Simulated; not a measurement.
# La5Cu4P4Cl2O4: bonding charge in real space

Aim: see in La5Cu4P4Cl2O4 how the density differs from that of free atoms, which states sit where, how charge passes between sublattices and how the density follows a moved atom. The geometry is as listed and is not relaxed.

Method: DFT PBE+U, scalar-relativistic, plane waves, PAW.

**1. The structure to begin with**

Symmetry: I4/mmm, No. 139, tetragonal system. The conventional cell has a = 4.077 Å, b = 4.077 Å, c = 40.954 Å, α = 90.00°, β = 90.00°, γ = 90.00°. La (site symmetry 4mm) has 4 O at 2.38 Å as nearest neighbours. La (site symmetry 4mm) has 4 O at 2.38 Å and 5 Cl at 3.19 Å as nearest neighbours. La (site symmetry 4/mmm) is surrounded by 8 P at 3.09 Å and 8 Cu at 3.26 Å. Cu (site symmetry 2mm) has 4 P at 2.35 to 2.48 Å as nearest neighbours. Around P (site symmetry 4mm) lie 1 P at 2.25 Å and 4 Cu at 2.48 Å and 4 La at 3.09 Å. Around P (site symmetry 4mm) lie 4 Cu at 2.35 Å. Cl (site symmetry 4mm) has 5 La at 3.19 Å as nearest neighbours. Around O (site symmetry 2mm) lie 4 La at 2.38 Å.

Coordinates:

```cif
data_structure
_symmetry_space_group_name_H-M 'I4/mmm'
_symmetry_Int_Tables_number 139
_cell_length_a 4.0765
_cell_length_b 4.0765
_cell_length_c 40.9537
_cell_angle_alpha 90.000
_cell_angle_beta 90.000
_cell_angle_gamma 90.000
_cell_volume 680.57
loop_
_atom_site_label
_atom_site_type_symbol
_atom_site_symmetry_multiplicity
_atom_site_Wyckoff_symbol
_atom_site_fract_x
_atom_site_fract_y
_atom_site_fract_z
_atom_site_occupancy
La1 La 4 e 0.50000 0.50000 0.13438 1
La2 La 4 e 0.00000 0.00000 0.19432 1
La3 La 2 a 0.00000 0.00000 0.00000 1
Cu1 Cu 8 g 0.00000 0.50000 0.06210 1
P1 P 4 e 0.50000 0.50000 0.02744 1
P2 P 4 e 0.00000 0.00000 0.09064 1
Cl1 Cl 4 e 0.50000 0.50000 0.22786 1
O1 O 8 g 0.50000 0.00000 0.16422 1
```

The structure comes from the Materials Project (structure only).

**2. The base run**

Input file input.yaml:

```yaml
crystal:
  lattice:
    - [0.0, -4.076517, 0.0]
    - [4.076517, 0.0, 0.0]
    - [-2.0382585, 2.0382585, 20.47684]
  atoms:
    - { symbol: La, position: [0.6343775, 0.6343775, 0.268755] }
    - { symbol: La, position: [0.3656225, 0.3656225, 0.731245] }
    - { symbol: La, position: [0.1943175, 0.1943175, 0.388635] }
    - { symbol: La, position: [0.8056825, 0.8056825, 0.611365] }
    - { symbol: La, position: [0.0, 0.0, 0.0] }
    - { symbol: Cu, position: [0.5620975, 0.0620975, 0.124195] }
    - { symbol: Cu, position: [0.0620975, 0.5620975, 0.124195] }
    - { symbol: Cu, position: [0.4379025, 0.9379025, 0.875805] }
    - { symbol: Cu, position: [0.9379025, 0.4379025, 0.875805] }
    - { symbol: P, position: [0.5274405, 0.5274405, 0.054881] }
    - { symbol: P, position: [0.4725595, 0.4725595, 0.945119] }
    - { symbol: P, position: [0.09064, 0.09064, 0.18128] }
    - { symbol: P, position: [0.90936, 0.90936, 0.81872] }
    - { symbol: Cl, position: [0.727861, 0.727861, 0.455722] }
    - { symbol: Cl, position: [0.272139, 0.272139, 0.544278] }
    - { symbol: O, position: [0.164215, 0.664215, 0.32843] }
    - { symbol: O, position: [0.664215, 0.164215, 0.32843] }
    - { symbol: O, position: [0.835785, 0.335785, 0.67157] }
    - { symbol: O, position: [0.335785, 0.835785, 0.67157] }
basis:
  ecutwfc: 420
  fft_grid_basis: typed
kpoints:
  mp_grid: { grid: [6, 6, 6] }
hamiltonian:
  xc: pbe
  hubbard: { sites: [{ species: Cu, l: d, u_eff: 4.0 }] }
  pseudopotentials: { kind: paw }
scf:
  occupations: { method: gaussian, width: 0.05 }
output:
  forces: true
  stress: true
  eigenvalues: true
  bader: true
  write_density: true
  volumetric_format: npy
  elf: true
```

Launch:

```
dft run input.yaml --threads 4 --pin off --max-ram 8192MiB --backend cpu --events-out ev --progress --plain --runs-dir out
```

The log of the run (excerpt; [...] marks lines left out):

```text
Warning: RAYON_NUM_THREADS=4 ignored (pool sized by the plan → 4); use --threads N
La: projections on atomic orbitals take those of the free atom [Kr 4d10] 4f0 5s2 5p6 5d1 6s2, of charge +0.00 (hamiltonian.pseudopotentials.projection_atoms); the dataset's partial waves leave at most 1.9e-5 of an orbital's norm unspanned inside its sphere
Cu: projections on atomic orbitals take those of the free atom [Ne] 3s2 3p6 3d10 4s1, of charge +0.00 (hamiltonian.pseudopotentials.projection_atoms); the dataset's partial waves leave at most 2.0e-6 of an orbital's norm unspanned inside its sphere
P: projections on atomic orbitals take those of the free atom [Ne] 3s2 3p3, of charge +0.00 (hamiltonian.pseudopotentials.projection_atoms); the dataset's partial waves leave at most 1.0e-7 of an orbital's norm unspanned inside its sphere
Cl: projections on atomic orbitals take those of the free atom [Ne] 3s2 3p5, of charge +0.00 (hamiltonian.pseudopotentials.projection_atoms); the dataset's partial waves leave at most 2.1e-7 of an orbital's norm unspanned inside its sphere
O: projections on atomic orbitals take those of the free atom [He] 2s2 2p4, of charge +0.00 (hamiltonian.pseudopotentials.projection_atoms); the dataset's partial waves leave at most 1.9e-8 of an orbital's norm unspanned inside its sphere
[...]
Pseudopotentials: kind: paw
Pseudopotential: La, paw, valence charge 11, recommended cutoff 420 eV (normal), La.paw
[...]
E sigma→0 (E₀):  -65228.292764 eV
Entropy (-TS):   -0.005909 eV (-0.311 meV/atom)
Fermi energy:    11.002726 eV
[...]
--- Forces (eV/Å), atoms counted from 1 ---
  atom   1  La     0.00000000     0.00000000    -0.11594333
  atom   2  La    -0.00000000    -0.00000000     0.11594333
  atom   3  La     0.00000000     0.00000000    -0.02366027
  atom   4  La    -0.00000000     0.00000000     0.02366027
  atom   5  La    -0.00000000    -0.00000000     0.00000000
  atom   6  Cu    -0.00000000     0.00000000     0.00526698
  atom   7  Cu    -0.00000000     0.00000000     0.00526698
  atom   8  Cu     0.00000000     0.00000000    -0.00526698
[...]
--- Stress (GPa, compression-positive) ---
        0.949247      -0.000000      -0.000000
       -0.000000       0.949247      -0.000000
       -0.000000      -0.000000       0.595657
  P = ⅓ Tr σ = 0.8314 GPa (8.314 kbar)
--- Band table (eV; the first three rows and the last of 30) ---
[...]
Occupation matrices written to <dir>
--- Bader charges: 19 sites ---
  site symbol  charge [e]  shift [e]
     0     La      1.9617     0.0003
     1     La      1.9617     0.0003
     2     La      2.0540     0.0003
     3     La      2.0540     0.0003
     4     La      1.5093     0.0000
     5     Cu      0.1070     0.0046
     6     Cu      0.1069     0.0046
     7     Cu      0.1070     0.0046
     8     Cu      0.1069     0.0046
     9      P     -0.7486     0.0042
    10      P     -0.7486     0.0042
    11      P     -0.8825     0.0049
    12      P     -0.8825     0.0049
    13     Cl     -0.7655     0.0000
    14     Cl     -0.7655     0.0000
    15      O     -1.2938     0.0003
    16      O     -1.2938     0.0003
    17      O     -1.2938     0.0003
    18      O     -1.2938     0.0003
  estimated error of the sums over rays = 7.2e-4 e
```

Run time: 2.4 min. Hardware: 4 threads of Arm Neoverse N1, shared host; peak memory 2.5 GiB.

**3. The fields of the base run**

Axes a, b and c in the maps are those of this run's conventional cell (a, b, c = 4.077, 4.077, 40.954 Å).

Density in a lattice plane of the grid's cell (edges 4.08 and 40.95 Å, at 0.000 of the third edge), which holds La and Cu and P and Cl and O.

Values in e/Å³, 12 rows by 6 columns:
```
0.22 0.69 0.39 0.76 0.39 0.69
0.47 0.27 1.40 7.32 1.40 0.27
0.80 0.34 0.06 0.02 0.06 0.34
0.20 0.16 1.37 7.32 1.38 0.16
0.04 0.08 0.26 0.76 0.26 0.07
0.67 0.38 0.12 0.07 0.12 0.38
0.04 0.07 0.26 0.76 0.26 0.08
0.20 0.16 1.38 7.32 1.37 0.16
0.80 0.34 0.06 0.02 0.06 0.34
0.47 0.27 1.40 7.32 1.40 0.27
0.22 0.69 0.39 0.76 0.39 0.69
1.39 1.57 0.20 0.07 0.20 1.57
```
Columns run along the first of these edges and rows up along the second, over one cell in 6 and 12 even steps from the bottom left corner. Atoms in the plane (fractional): La at (0.00, 0.63), La at (0.00, 0.37), La at (0.00, 0.19), La at (0.00, 0.81), La at (0.00, 0.00), Cu at (0.50, 0.56), Cu at (0.50, 0.06), Cu at (0.50, 0.44), Cu at (0.50, 0.94), P at (0.00, 0.53), P at (0.00, 0.47), P at (0.00, 0.09), P at (0.00, 0.91), Cl at (0.00, 0.73), Cl at (0.00, 0.27), O at (0.50, 0.16), O at (0.50, 0.66), O at (0.50, 0.84), O at (0.50, 0.34).

ELF in the same plane.

Values, 12 rows by 6 columns:
```
0.01 0.75 0.28 0.19 0.28 0.75
0.66 0.18 0.79 0.33 0.79 0.18
0.88 0.78 0.13 0.01 0.13 0.78
0.29 0.10 0.81 0.33 0.81 0.10
0.04 0.12 0.19 0.19 0.19 0.12
0.77 0.60 0.24 0.08 0.24 0.60
0.04 0.12 0.19 0.19 0.19 0.12
0.29 0.10 0.81 0.33 0.81 0.10
0.88 0.78 0.13 0.01 0.13 0.78
0.66 0.18 0.79 0.33 0.79 0.18
0.01 0.75 0.28 0.19 0.28 0.75
0.02 0.79 0.24 0.08 0.24 0.79
```
Columns run along the first of these edges and rows up along the second, over one cell in 6 and 12 even steps from the bottom left corner. Atoms in the plane (fractional): La at (0.00, 0.63), La at (0.00, 0.37), La at (0.00, 0.19), La at (0.00, 0.81), La at (0.00, 0.00), Cu at (0.50, 0.56), Cu at (0.50, 0.06), Cu at (0.50, 0.44), Cu at (0.50, 0.94), P at (0.00, 0.53), P at (0.00, 0.47), P at (0.00, 0.09), P at (0.00, 0.91), Cl at (0.00, 0.73), Cl at (0.00, 0.27), O at (0.50, 0.16), O at (0.50, 0.66), O at (0.50, 0.84), O at (0.50, 0.34).

Both are smooth fields of the valence electrons: close to the nuclei they are not physical.

Maxima of ELF outside the ion cores: 0.90 beside P, off the lines to its neighbours, 0.9 Å from P; 0.89 in the shell around Cl, 0.7 Å from Cl; 0.86 in the shell around P, 0.8 Å from P.

The reference for the deformation density is the superposition of neutral spherical atoms (taken from a run stopped after its first cycle, not shown).

Deformation density: the crystal less neutral atoms. These are valence pseudo-densities (PAW): inside the atomic spheres they are not the true ones.

Deformation density in a lattice plane of the grid's cell (edges 4.08 and 20.68 Å, at 0.062 of the third edge), which holds Cu and P.

Ten even steps from ' ' (-87.46 × 10⁻³ e/Å³) to '@' (139.53 × 10⁻³ e/Å³):
```
----====----
====::..--==
==**----++++
====----====
--::::::::--
::--**--::--
::--==----++
::::--::----
--++++==::::
--====------
--::::------
====**::::::
::--::**@@##
::..::**@@++
------::::::
----====--==
..::**    **
====--  ..==
------==----
  ----------
```
Columns run along the first of these edges and rows up along the second, over one cell in 6 and 20 even steps from the bottom left corner. Atoms in the plane (fractional): Cu at (0.56, 0.12), P at (0.09, 0.18).

P–P (2.25 Å): Δρ is +0.1 e/Å³ at the midpoint, where it peaks: covalent bond charge. Cu–P (2.35 Å): Δρ is +0.07 e/Å³ at the midpoint. La–O (2.38 Å): Δρ is +0.03 e/Å³ at the midpoint. Outside the cores the largest gain is 0.18 e/Å³, at the edge of the O core regions, and the largest loss 0.08 e/Å³, at the edge of the P core regions. The rearranged charge, half the integral of |Δρ|, is about 0.23 e an atom. Bader charges: La +1.51 to +2.05, Cu +0.11, P −0.88 to −0.75, Cl −0.77 and O −1.29 e.

**4. Densities by energy window**

The windows are set from the levels of the base run, in eV from its Fermi level.

Changes to input.yaml since step 2:

```diff
@@ -36,9 +36,28 @@
   occupations: { method: gaussian, width: 0.05 }
+  n_extra_bands: 19
 output:
   forces: true
-  stress: true
+  stress: false
   eigenvalues: true
-  bader: true
-  write_density: true
+  bader: false
+  write_density: false
   volumetric_format: npy
-  elf: true
+  band_densities:
+    - { e_range: [-0.25, 0.25] }
+    - { e_range: [-1.2, 0.0] }
+    - { e_range: [0.0, 1.2] }
+    - { e_range: [-6.29, -4.18] }
+    - { e_range: [-4.18, -2.09] }
+    - { e_range: [-10.76, -9.35] }
+    - { e_range: [-12.74, -11.46] }
+  dos:
+    e_range: [-30, 8]
+    de: 0.02
+    method: { smearing: { sigma: 0.03, scheme: gaussian } }
+    projected: { site_lists: { Cl: [Cl], Cu: [Cu], La: [La], O: [O], P: [P] } }
+checkpoint:
+  read: start.run
+  write: ck
+  compress: false
+  write_wavefunctions: false
+  write_every: 100000
```

Launch:

```
dft run input.yaml --threads 4 --pin off --max-ram 8192MiB --backend cpu --events-out ev --progress --plain --runs-dir out
```

The log of the run (excerpt; [...] marks lines left out):

```text
Warning: RAYON_NUM_THREADS=4 ignored (pool sized by the plan → 4); use --threads N
La: projections on atomic orbitals take those of the free atom [Kr 4d10] 4f0 5s2 5p6 5d1 6s2, of charge +0.00 (hamiltonian.pseudopotentials.projection_atoms); the dataset's partial waves leave at most 1.9e-5 of an orbital's norm unspanned inside its sphere
Cu: projections on atomic orbitals take those of the free atom [Ne] 3s2 3p6 3d10 4s1, of charge +0.00 (hamiltonian.pseudopotentials.projection_atoms); the dataset's partial waves leave at most 2.0e-6 of an orbital's norm unspanned inside its sphere
P: projections on atomic orbitals take those of the free atom [Ne] 3s2 3p3, of charge +0.00 (hamiltonian.pseudopotentials.projection_atoms); the dataset's partial waves leave at most 1.0e-7 of an orbital's norm unspanned inside its sphere
[...]
  atom   5  La    -0.00000000     0.00000000     0.00000000
  atom   6  Cu    -0.00000000     0.00000000     0.00528059
  atom   7  Cu    -0.00000000     0.00000000     0.00528059
  atom   8  Cu     0.00000000     0.00000000    -0.00528059
[...]
--- Band table (eV; the first three rows and the last of 30) ---
[...]
Occupation matrices written to <dir>
--- Band densities, each state counted as filled ---
  window                                       electrons  max residual (eV)  cut levels
  e_range: [-0.25, 0.25]                        2.388889             1.8e-4           0
  e_range: [-1.2, 0]                            5.935185             3.4e-6           0
  e_range: [0, 1.2]                             1.842593             3.0e-4           0
  e_range: [-6.29, -4.18]                      31.962963             1.4e-6           0
  e_range: [-4.18, -2.09]                      52.981481             1.9e-6           0
  e_range: [-10.76, -9.35]                      6.000000             5.6e-7           0
  e_range: [-12.74, -11.46]                     2.000000             3.8e-7           0
```

Run time: 61 s. Hardware: 4 threads of Arm Neoverse N1, shared host; peak memory 2.2 GiB.

```
window (eV from the Fermi level)                                  what it holds  electrons a cell                       main Löwdin character
               −12.7 to −11.5 eV                      a separate group of bands              2.00                P 3s (60 %) and La 5p (10 %)
                −10.8 to −9.3 eV                      a separate group of bands              6.00  P 3s (65 %), Cu 4s (10 %) and Cu 3d (10 %)
                 −6.3 to −4.2 eV   the lower third of the occupied valence band             31.96  Cu 3d (60 %), P 3p (15 %) and Cl 3p (10 %)
                 −4.2 to −2.1 eV  the middle third of the occupied valence band             52.98  Cu 3d (35 %), O 2p (30 %) and Cl 3p (15 %)
                  −1.2 to 0.0 eV   the filled states just under the Fermi level              5.93  P 3p (55 %), Cu 3d (15 %) and La 5d (15 %)
               −0.25 to +0.25 eV                  the states at the Fermi level              2.39  P 3p (60 %), Cu 3d (15 %) and La 5d (10 %)
                  0.0 to +1.2 eV     the empty states just over the Fermi level              1.84  P 3p (55 %), La 5d (15 %) and La 4f (10 %)
```

Density of the states at the Fermi level, scaled to one electron a cell, in a lattice plane of the grid's cell (edges 4.08 and 20.68 Å, at 0.062 of the third edge), which holds Cu and P.

Ten even steps from ' ' (0.01 × 10⁻³ per Å³) to '@' (28.84 × 10⁻³ per Å³):
```
..........  
    ....    
**::......++
++..    ::++
..      ....
            
            
            
            
            
            
            
            
            
::::..      
****--    ::
%%##::--::::
..  ..++--..
..  ........
@@::......::
```
Columns run along the first of these edges and rows up along the second, over one cell in 6 and 20 even steps from the bottom left corner. Atoms in the plane (fractional): Cu at (0.56, 0.12), P at (0.09, 0.18).

Löwdin projections on the PAW files' atomic orbitals give P 3p (60 %), Cu 3d (15 %) and La 5d (10 %). In space (atomic cells sized by Bader volumes) the density divides as P about 55 %, Cu about 30 %, La about 15 %, O little and Cl little. 

**5. The crystal without its Cu atoms**

The atoms left keep their places in the same cell.

Input file input.yaml:

```yaml
crystal:
  lattice:
    - [0.0, -4.076517, 0.0]
    - [4.076517, 0.0, 0.0]
    - [-2.0382585, 2.0382585, 20.47684]
  atoms:
    - { symbol: La, position: [0.6343775, 0.6343775, 0.268755] }
    - { symbol: La, position: [0.3656225, 0.3656225, 0.731245] }
    - { symbol: La, position: [0.1943175, 0.1943175, 0.388635] }
    - { symbol: La, position: [0.8056825, 0.8056825, 0.611365] }
    - { symbol: La, position: [0.0, 0.0, 0.0] }
    - { symbol: P, position: [0.5274405, 0.5274405, 0.054881], spin: 1.0 }
    - { symbol: P, position: [0.4725595, 0.4725595, 0.945119], spin: 1.0 }
    - { symbol: P, position: [0.09064, 0.09064, 0.18128], spin: 1.0 }
    - { symbol: P, position: [0.90936, 0.90936, 0.81872], spin: 1.0 }
    - { symbol: Cl, position: [0.727861, 0.727861, 0.455722], spin: 1.0 }
    - { symbol: Cl, position: [0.272139, 0.272139, 0.544278], spin: 1.0 }
    - { symbol: O, position: [0.164215, 0.664215, 0.32843], spin: 1.0 }
    - { symbol: O, position: [0.664215, 0.164215, 0.32843], spin: 1.0 }
    - { symbol: O, position: [0.835785, 0.335785, 0.67157], spin: 1.0 }
    - { symbol: O, position: [0.335785, 0.835785, 0.67157], spin: 1.0 }
magnetization:
  spin_polarized: true
basis:
  ecutwfc: 420
  fft_grid_basis: typed
kpoints:
  mp_grid: { grid: [6, 6, 6] }
hamiltonian:
  xc: pbe
  pseudopotentials: { kind: paw }
scf:
  occupations: { method: gaussian, width: 0.1 }
output:
  forces: true
  stress: true
  eigenvalues: true
  bader: true
  write_density: true
  volumetric_format: npy
  populations: true
```

Launch:

```
dft run input.yaml --threads 4 --pin off --max-ram 8192MiB --backend cpu --events-out ev --progress --plain --runs-dir out
```

The log of the run (excerpt; [...] marks lines left out):

```text
Warning: RAYON_NUM_THREADS=4 ignored (pool sized by the plan → 4); use --threads N
La: projections on atomic orbitals take those of the free atom [Kr 4d10] 4f0 5s2 5p6 5d1 6s2, of charge +0.00 (hamiltonian.pseudopotentials.projection_atoms); the dataset's partial waves leave at most 1.9e-5 of an orbital's norm unspanned inside its sphere
[...]
Pseudopotentials: kind: paw
Pseudopotential: La, paw, valence charge 11, recommended cutoff 420 eV (normal), La.paw
Pseudopotential: P, paw, valence charge 5, recommended cutoff 420 eV (normal), P.paw
Pseudopotential: Cl, paw, valence charge 7, recommended cutoff 420 eV (normal), Cl.paw
Pseudopotential: O, paw, valence charge 6, recommended cutoff 420 eV (normal), O.paw
Functional definition: PBE
[...]
Crystal: 15 atoms, lattice volume = 340.284 Å³
[...]
     9     Cl      7.2993     0.0010
    10     Cl      7.2993     0.0010
    11      O      6.4986     0.0141
    12      O      6.4986     0.0141
    13      O      6.4986     0.0141
    14      O      6.4986     0.0141
  spilling = 0.002782 (of n_electrons = 113.000000)
--- Bader charges: 15 sites ---
  site symbol  charge [e]  shift [e]    m [muB]
     0     La      1.9427     0.0003     0.0510
     1     La      1.9427     0.0003     0.0510
     2     La      2.0527     0.0003     0.0016
     3     La      2.0527     0.0003     0.0016
     4     La      1.6109     0.0000    -0.0016
     5      P     -0.6814     0.0000    -0.0146
     6      P     -0.6813     0.0000    -0.0146
     7      P     -0.7747     0.0000     0.7429
     8      P     -0.7747     0.0000     0.7429
     9     Cl     -0.7653     0.0000     0.0010
    10     Cl     -0.7653     0.0000     0.0010
    11      O     -1.2897     0.0003     0.0156
    12      O     -1.2898     0.0003     0.0156
    13      O     -1.2897     0.0003     0.0156
    14      O     -1.2897     0.0003     0.0156
  estimated error of the sums over rays = 3.4e-4 e
```

Run time: 2.8 min. Hardware: 4 threads of Arm Neoverse N1, shared host; peak memory 1.7 GiB.

(Part 1 of 2 ends here.)
